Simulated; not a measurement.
# Sm2I: further runs on a relaxed guess, part 3 of 3

This session takes a relaxed cell of Sm2I and sets out to compute bands, density of states and charges, tighten the relaxation and compute its phonons.

DFT PBE, scalar-relativistic, plane waves, PAW; 4f electrons in the core of a trivalent norm-conserving potential. Earlier steps stand in the parts before.

### 7 Phonon dispersion

input.yaml reads:

```yaml
crystal:
  lattice:
    - [3.9001918135, 0.0, 0.0]
    - [-1.9500959067, 3.3776651901, 0.0]
    - [0.0, 0.0, 7.6988261815]
  atoms:
    - { symbol: Sm, position: [0.6666666667, 0.3333333333, 0.8231661269] }
    - { symbol: Sm, position: [0.3333333333, 0.6666666667, 0.1768338731] }
    - { symbol: I, position: [0.0, 0.0, 0.5] }
basis:
  ecutwfc: 690
kpoints:
  mp_grid: { grid: [12, 12, 6] }
hamiltonian:
  xc: pbe
  pseudopotentials:
    kind: paw
    paw: { Sm: "pseudopotentials/pbe/nc/lanthanide_3plus/Sm.nc.paw" }
scf:
  occupations: { method: fermi_dirac, width: 0.15 }
output:
  eigenvalues: true
phonons:
  method: dfpt
  eigenvectors: true
  qmesh: [2, 2, 1]
  temperatures: { t_max: 1000, t_step: 100 }
  qpath:
    path:
      - [[0.0, 0.0, 0.0], [0.5, 0.0, 0.0], [0.33333333, 0.33333333, 0.0], [0.0, 0.0, 0.0], [0.0, 0.0, 0.5], [0.5, 0.0, 0.5], [0.33333333, 0.33333333, 0.5], [0.0, 0.0, 0.5]]
      - [[0.5, 0.0, 0.5], [0.5, 0.0, 0.0]]
      - [[0.33333333, 0.33333333, 0.5], [0.33333333, 0.33333333, 0.0]]
    npoints: 8
```

Command:

```sh
$ dft run input.yaml --threads 1 --pin off --max-ram 2560MiB --backend cpu --events-out ev --progress --plain --runs-dir out
```

The program printed:

```text
Warning: RAYON_NUM_THREADS=1 ignored (pool sized by the plan → 1); use --threads N
Sm: read from a norm-conserving record beside PAW files; such a site has no one-centre terms, and under a hybrid no exact exchange with its core (scaled_semilocal), whatever hamiltonian.pseudopotentials.frozen_core_exchange says
band count auto-derived: 25, from the close of a first SCF at 24 (N_el = 39.0; filled up to band 20; 24 by the electrons, moments and atoms)
Engine: dft, x86_64-unknown-linux-gnu
Pseudopotentials: kind: paw
Pseudopotential: Sm, nc, valence charge 11, recommended cutoff 680.284656 eV (normal), <dir>
Pseudopotential: I, paw, valence charge 17, recommended cutoff 420 eV (normal), I.paw
Functional definition: PBE
  parameter kappa = 0.804
  parameter beta = 0.06672455060314922
  exchange = pbe_x(kappa = kappa, mu = beta*pi^2/3)
  correlation = pbe_c(beta = beta)
Crystal: 3 atoms, lattice volume = 101.421 Å³
Basis set: ecut = 690 eV, 4215 PW (Γ), exchange–correlation on 72×72×144 points (8 copies of the dense FFT grid, shifted against one another)
Bands: 24, of which v1, the nominal top of the filled ones, is band 20 counted from 1 (19 counted from 0)
Symmetry: 12 space group operations
k-points: 100 of 864
Non-local potential: Sm, projectors of the file, l = 0: 2, l = 1: 2, l = 2: 2, l = 3: 1
Non-local potential: I, projectors of the file, l = 0: 2, l = 1: 2, l = 2: 2, l = 3: 2
PAW form: soft (Blöchl's): semilocal exchange-correlation on the pseudo side does not see the compensation charge
PAW one-centre angular grid: I, 590 points (default); XC on 64 Gauss nodes
Initial density: superposition of atomic densities (chi_scale 0.1, normalization cell, long waves kept (reshape's long-wave potential 0.33 eV rms))
Initial wavefunctions: pseudopotential atomic-orbital guess
Functional: x = pbe(κ = 0.804, μ = 0.2195149727645171), c = pbe(β = 0.06672455060314922)
SCF iter   1: F=—  HF=-9717.072518 eV  |F-HF|=—  |Δ(HF+E_count)|=         —  Δρ=1.41e-1  dr2=1.89e2  ethr=3.10e-3  ⟨swp⟩=6.0  Hψ=11295  notcnv=0
preconditioner: auto → Kerker (q_TF=auto, 2.327 Å⁻¹)  [metal: Δε(μ)=0.010 eV  Ē_g=4.064 eV  σ=0.150 eV  W_gap=0.02  n_scr=22 (ndim 8)  ℏωp=13.3 eV  f_vac=0.000  D(μ)=4.01/eV (n_scr^D=36)]
SCF iter   2: F=—  HF=-9699.692328 eV  |F-HF|=—  |Δ(HF+E_count)|=    1.74e1  Δρ=5.56e-2  dr2=3.44e1  ethr=3.10e-3  ⟨swp⟩=4.8  Hψ=6446  notcnv=0
SCF iter   3: F=—  HF=-9695.962926 eV  |F-HF|=—  |Δ(HF+E_count)|=    3.73e0  Δρ=2.02e-2  dr2=3.41e0  ethr=3.10e-3  ⟨swp⟩=4.8  Hψ=5678  notcnv=0  defer=1
SCF iter   4: F=—  HF=-9695.333149 eV  |F-HF|=—  |Δ(HF+E_count)|=   6.30e-1  Δρ=8.79e-3  dr2=7.49e-1  ethr=3.10e-3  ⟨swp⟩=4.2  Hψ=5123  notcnv=0
SCF iter   5: F=—  HF=-9695.170942 eV  |F-HF|=—  |Δ(HF+E_count)|=   1.62e-1  Δρ=3.84e-3  dr2=1.24e-1  ethr=1.92e-3  ⟨swp⟩=4.1  Hψ=4573  notcnv=0  defer=1
SCF iter   6: F=—  HF=-9695.142903 eV  |F-HF|=—  |Δ(HF+E_count)|=   2.80e-2  Δρ=1.53e-3  dr2=1.01e-2  ethr=3.17e-4  ⟨swp⟩=2.6  Hψ=4166  notcnv=0
SCF iter   7: F=—  HF=-9695.141356 eV  |F-HF|=—  |Δ(HF+E_count)|=   1.55e-3  Δρ=6.33e-4  dr2=2.45e-3  ethr=2.60e-5  ⟨swp⟩=2.6  Hψ=4077  notcnv=0  defer=1
SCF iter   8: F=—  HF=-9695.140898 eV  |F-HF|=—  |Δ(HF+E_count)|=   4.58e-4  Δρ=1.34e-4  dr2=3.87e-5  ethr=6.28e-6  ⟨swp⟩=2.5  Hψ=3818  notcnv=0
SCF iter   9: F=—  HF=-9695.140897 eV  |F-HF|=—  |Δ(HF+E_count)|=   1.08e-6  Δρ=4.69e-5  dr2=4.00e-6  ethr=9.93e-8  ⟨swp⟩=3.1  Hψ=4972  notcnv=0
SCF iter  10: F=—  HF=-9695.140896 eV  |F-HF|=—  |Δ(HF+E_count)|=   4.99e-7  Δρ=9.92e-6  dr2=6.21e-7  ethr=1.03e-8  ⟨swp⟩=3.0  Hψ=4310  notcnv=0
SCF iter  11: F=-9695.140896 eV  HF=-9695.140896 eV  |F-HF|=1.77e-9  |Δ(HF+E_count)|=   1.02e-7  Δρ=1.91e-6  dr2=3.89e-9  ethr=2.56e-10  ⟨swp⟩=11.2  Hψ=13633  notcnv=0
SCF 1, on 24 bands, converged in 11 iterations: F = -9695.140896 eV; the run's SCF on all bands comes behind
Bands: 25, of which v1, the nominal top of the filled ones, is band 20 counted from 1 (19 counted from 0)
Initial density: handed on by an earlier stage of this run
iter 1 solved again at ethr=3.75e-7 eV; its pass at ethr=3.10e-3 eV (dr2=1.46e-4 eV) is discarded
SCF iter   1: F=—  HF=-9695.140896 eV  |F-HF|=—  |Δ(HF+E_count)|=         —  Δρ=2.20e-6  dr2=4.87e-9  ethr=3.75e-7  ⟨swp⟩=5.0  Hψ=20803  notcnv=0
eigensolver tolerance schedule: the retry pair's looser diagonalisation over-reported the residual by 30088.51 of it (diagonalisation noise at an unbounded share of the residual, at the tolerance the schedule requests for it); recorded, not acted on — ethr = c·dr2/N_el stays at c = 1.0e-1
preconditioner: auto → Kerker (q_TF=auto, 2.327 Å⁻¹)  [metal: Δε(μ)=0.019 eV  Ē_g=4.635 eV  σ=0.150 eV  W_gap=0.03  n_scr=22 (ndim 8)  ℏωp=12.2 eV  f_vac=0.000  D(μ)=2.82/eV (n_scr^D=22)]
SCF iter   2: F=—  HF=-9695.140896 eV  |F-HF|=—  |Δ(HF+E_count)|=   5.36e-7  Δρ=1.47e-6  dr2=2.08e-9  ethr=1.25e-11  ⟨swp⟩=5.0  Hψ=8852  notcnv=0
SCF iter   3: F=—  HF=-9695.140896 eV  |F-HF|=—  |Δ(HF+E_count)|=  7.42e-10  Δρ=9.06e-7  dr2=8.98e-10  ethr=5.34e-12  ⟨swp⟩=1.7  Hψ=2779  notcnv=0
SCF iter   4: F=—  HF=-9695.140896 eV  |F-HF|=—  |Δ(HF+E_count)|=  6.20e-10  Δρ=2.02e-7  dr2=3.21e-11  ethr=2.30e-12  ⟨swp⟩=2.1  Hψ=3531  notcnv=0
SCF iter   5: F=-9695.140896 eV  HF=-9695.140896 eV  |F-HF|=7.28e-12  |Δ(HF+E_count)|=  5.46e-12  Δρ=7.05e-8  dr2=7.04e-12  ethr=1.00e-12  ⟨swp⟩=9.0  Hψ=14282  notcnv=0
SCF 2 converged in 5 iterations: F = -9695.140896 eV  dr2 = 7.04e-12
phonons: the bands overlap, so this run is a metal and interpolates without the dipole-dipole term. If the crystal is really an insulator or semiconductor, its LO-TO splitting is missing
NSCF: frozen V_eff on 100 k-points
NSCF: frozen V_eff on 242 k-points
DFPT response loops at q = (0, 0, 0) (fractional): preconditioner auto → Kerker (q_TF=auto, 2.327 Å⁻¹) (partly filled bands, converged f_vac=0.000); β = 1.00, the filter's whole step (`scf.mixing.beta` (0.50) is not read by the response loops under this deck's `scf.mixing.preconditioner`; to damp them name `kerker` or `kerker_dos`, under which they read `scf.mixing.beta`, and type it under 1.00, their step now; both keys bind the ground state too); Broyden in place of MSR1
the response loops of the zone centre start from zero, take more passes and end by a threshold: the memory limit or budget leaves too little room for the subspace of the ground state's own states beside the solves, or none could be made (phonons.method)
NSCF: frozen V_eff on 484 k-points
DFPT response loops at q = (0, -0.5, 0) (fractional): mixed as the last ones told, above
phonons.qmesh, q = [0.0000, -0.5000, 0.0000]: its response loops start from zero, take more passes and end by a threshold: the memory limit or budget leaves too little room for the subspace of the ground state's own states beside the solves, or none could be made (phonons.method)
```

Run time: 50 min. Hardware: 1 thread of Intel Xeon at 2.50GHz (Skylake/Cascade Lake), shared host.

It was stopped at the time limit.

### 8 Phonons at the zone centre

Edit input.yaml of step 7 so:

```diff
@@ -25,9 +25 @@
   eigenvectors: true
-  qmesh: [2, 2, 1]
-  temperatures: { t_max: 1000, t_step: 100 }
-  qpath:
-    path:
-      - [[0.0, 0.0, 0.0], [0.5, 0.0, 0.0], [0.33333333, 0.33333333, 0.0], [0.0, 0.0, 0.0], [0.0, 0.0, 0.5], [0.5, 0.0, 0.5], [0.33333333, 0.33333333, 0.5], [0.0, 0.0, 0.5]]
-      - [[0.5, 0.0, 0.5], [0.5, 0.0, 0.0]]
-      - [[0.33333333, 0.33333333, 0.5], [0.33333333, 0.33333333, 0.0]]
-    npoints: 8
```

Command:

```sh
$ dft run input.yaml --threads 1 --pin off --max-ram 2560MiB --backend cpu --events-out ev --progress --plain --runs-dir out
```

The program printed:

```text
Warning: RAYON_NUM_THREADS=1 ignored (pool sized by the plan → 1); use --threads N
Sm: read from a norm-conserving record beside PAW files; such a site has no one-centre terms, and under a hybrid no exact exchange with its core (scaled_semilocal), whatever hamiltonian.pseudopotentials.frozen_core_exchange says
band count auto-derived: 25, from the close of a first SCF at 24 (N_el = 39.0; filled up to band 20; 24 by the electrons, moments and atoms)
[... 9 set-up lines as earlier in the session ...]
Crystal: 3 atoms, lattice volume = 101.421 Å³
Basis set: ecut = 690 eV, 4215 PW (Γ), exchange–correlation on 72×72×144 points (8 copies of the dense FFT grid, shifted against one another)
Bands: 24, of which v1, the nominal top of the filled ones, is band 20 counted from 1 (19 counted from 0)
[... 1 set-up line as earlier in the session ...]
k-points: 242 of 864 (irreducible under 2 space group operations, time reversal used)
[... 7 set-up lines as earlier in the session ...]
SCF iter   1: F=—  HF=-9717.072515 eV  |F-HF|=—  |Δ(HF+E_count)|=         —  Δρ=1.41e-1  dr2=1.89e2  ethr=3.10e-3  ⟨swp⟩=6.0  Hψ=27314  notcnv=0
preconditioner: auto → Kerker (q_TF=auto, 2.327 Å⁻¹)  [metal: Δε(μ)=0.010 eV  Ē_g=4.064 eV  σ=0.150 eV  W_gap=0.02  n_scr=22 (ndim 8)  ℏωp=13.3 eV  f_vac=0.000  D(μ)=4.01/eV (n_scr^D=36)]
SCF iter   2: F=—  HF=-9699.692353 eV  |F-HF|=—  |Δ(HF+E_count)|=    1.74e1  Δρ=5.56e-2  dr2=3.44e1  ethr=3.10e-3  ⟨swp⟩=4.8  Hψ=15537  notcnv=0
SCF iter   3: F=—  HF=-9695.962844 eV  |F-HF|=—  |Δ(HF+E_count)|=    3.73e0  Δρ=2.02e-2  dr2=3.41e0  ethr=3.10e-3  ⟨swp⟩=4.9  Hψ=13705  notcnv=0  defer=3
SCF iter   4: F=—  HF=-9695.333255 eV  |F-HF|=—  |Δ(HF+E_count)|=   6.30e-1  Δρ=8.79e-3  dr2=7.49e-1  ethr=3.10e-3  ⟨swp⟩=4.3  Hψ=12345  notcnv=0
SCF iter   5: F=—  HF=-9695.171052 eV  |F-HF|=—  |Δ(HF+E_count)|=   1.62e-1  Δρ=3.84e-3  dr2=1.24e-1  ethr=1.92e-3  ⟨swp⟩=4.1  Hψ=11038  notcnv=0  defer=4
SCF iter   6: F=—  HF=-9695.142900 eV  |F-HF|=—  |Δ(HF+E_count)|=   2.82e-2  Δρ=1.53e-3  dr2=1.01e-2  ethr=3.18e-4  ⟨swp⟩=2.7  Hψ=10128  notcnv=0
SCF iter   7: F=—  HF=-9695.141362 eV  |F-HF|=—  |Δ(HF+E_count)|=   1.54e-3  Δρ=6.35e-4  dr2=2.47e-3  ethr=2.60e-5  ⟨swp⟩=2.6  Hψ=9881  notcnv=0  defer=1
SCF iter   8: F=—  HF=-9695.140898 eV  |F-HF|=—  |Δ(HF+E_count)|=   4.64e-4  Δρ=1.34e-4  dr2=3.95e-5  ethr=6.33e-6  ⟨swp⟩=2.5  Hψ=9201  notcnv=0
SCF iter   9: F=—  HF=-9695.140897 eV  |F-HF|=—  |Δ(HF+E_count)|=   5.64e-7  Δρ=4.74e-5  dr2=4.14e-6  ethr=1.01e-7  ⟨swp⟩=3.2  Hψ=12024  notcnv=0  defer=1
SCF iter  10: F=—  HF=-9695.140896 eV  |F-HF|=—  |Δ(HF+E_count)|=   5.67e-7  Δρ=9.85e-6  dr2=5.95e-7  ethr=1.06e-8  ⟨swp⟩=3.1  Hψ=11010  notcnv=0
SCF iter  11: F=-9695.140896 eV  HF=-9695.140896 eV  |F-HF|=1.80e-9  |Δ(HF+E_count)|=   9.57e-8  Δρ=1.90e-6  dr2=3.86e-9  ethr=2.56e-10  ⟨swp⟩=11.3  Hψ=33623  notcnv=0
SCF 1, on 24 bands, converged in 11 iterations: F = -9695.140896 eV; the run's SCF on all bands comes behind
Bands: 25, of which v1, the nominal top of the filled ones, is band 20 counted from 1 (19 counted from 0)
[... 1 set-up line as earlier in the session ...]
iter 1 solved again at ethr=4.00e-7 eV; its pass at ethr=3.10e-3 eV (dr2=1.56e-4 eV) is discarded
SCF iter   1: F=—  HF=-9695.140898 eV  |F-HF|=—  |Δ(HF+E_count)|=         —  Δρ=2.22e-6  dr2=4.77e-9  ethr=4.00e-7  ⟨swp⟩=5.0  Hψ=50437  notcnv=0
eigensolver tolerance schedule: the retry pair's looser diagonalisation over-reported the residual by 32731.23 of it (diagonalisation noise at an unbounded share of the residual, at the tolerance the schedule requests for it); recorded, not acted on — ethr = c·dr2/N_el stays at c = 1.0e-1
preconditioner: auto → Kerker (q_TF=auto, 2.327 Å⁻¹)  [metal: Δε(μ)=0.019 eV  Ē_g=4.635 eV  σ=0.150 eV  W_gap=0.03  n_scr=22 (ndim 8)  ℏωp=12.2 eV  f_vac=0.000  D(μ)=2.82/eV (n_scr^D=22)]
SCF iter   2: F=—  HF=-9695.140896 eV  |F-HF|=—  |Δ(HF+E_count)|=   1.30e-6  Δρ=1.44e-6  dr2=2.01e-9  ethr=1.22e-11  ⟨swp⟩=4.9  Hψ=21737  notcnv=0
SCF iter   3: F=—  HF=-9695.140896 eV  |F-HF|=—  |Δ(HF+E_count)|=  8.00e-10  Δρ=8.50e-7  dr2=8.10e-10  ethr=5.17e-12  ⟨swp⟩=1.9  Hψ=7043  notcnv=0
SCF iter   4: F=—  HF=-9695.140896 eV  |F-HF|=—  |Δ(HF+E_count)|=  5.60e-10  Δρ=1.97e-7  dr2=2.77e-11  ethr=2.08e-12  ⟨swp⟩=2.2  Hψ=8473  notcnv=0
SCF iter   5: F=-9695.140896 eV  HF=-9695.140896 eV  |F-HF|=5.46e-12  |Δ(HF+E_count)|=  7.28e-12  Δρ=5.57e-8  dr2=5.01e-12  ethr=1.00e-12  ⟨swp⟩=9.0  Hψ=34889  notcnv=0
SCF 2 converged in 5 iterations: F = -9695.140896 eV  dr2 = 5.01e-12
DFPT response loops at Γ: preconditioner auto → Kerker (q_TF=auto, 2.327 Å⁻¹) (partly filled bands, converged f_vac=0.000); β = 1.00, the filter's whole step (`scf.mixing.beta` (0.50) is not read by the response loops under this deck's `scf.mixing.preconditioner`; to damp them name `kerker` or `kerker_dos`, under which they read `scf.mixing.beta`, and type it under 1.00, their step now; both keys bind the ground state too); Broyden in place of MSR1
the response loops of the zone centre start from zero, take more passes and end by a threshold: the memory limit or budget leaves too little room for the subspace of the ground state's own states beside the solves, or none could be made (phonons.method)
```

Wall time 17 min (1 thread of Intel Xeon at 2.50GHz (Skylake/Cascade Lake), shared host).

It was stopped at the time limit.

### 9 What came out

What follows sums up all 3 parts.

| quantity | value |
| --- | --- |
| gap | none (metal) |
| states at the Fermi level | 4.84 per eV per cell |

It comes out metallic. Of the projected weight within 0.25 eV of the Fermi level, the largest part is Sm 5d (92 %). Spin-orbit coupling is left out, which matters for the bands of I, Sm. The final runs have no spin polarisation, so a magnetic state may lie lower. The lanthanide's 4f electrons sit in the core of its potential, so it is trivalent by construction and shows no f bands or moments.
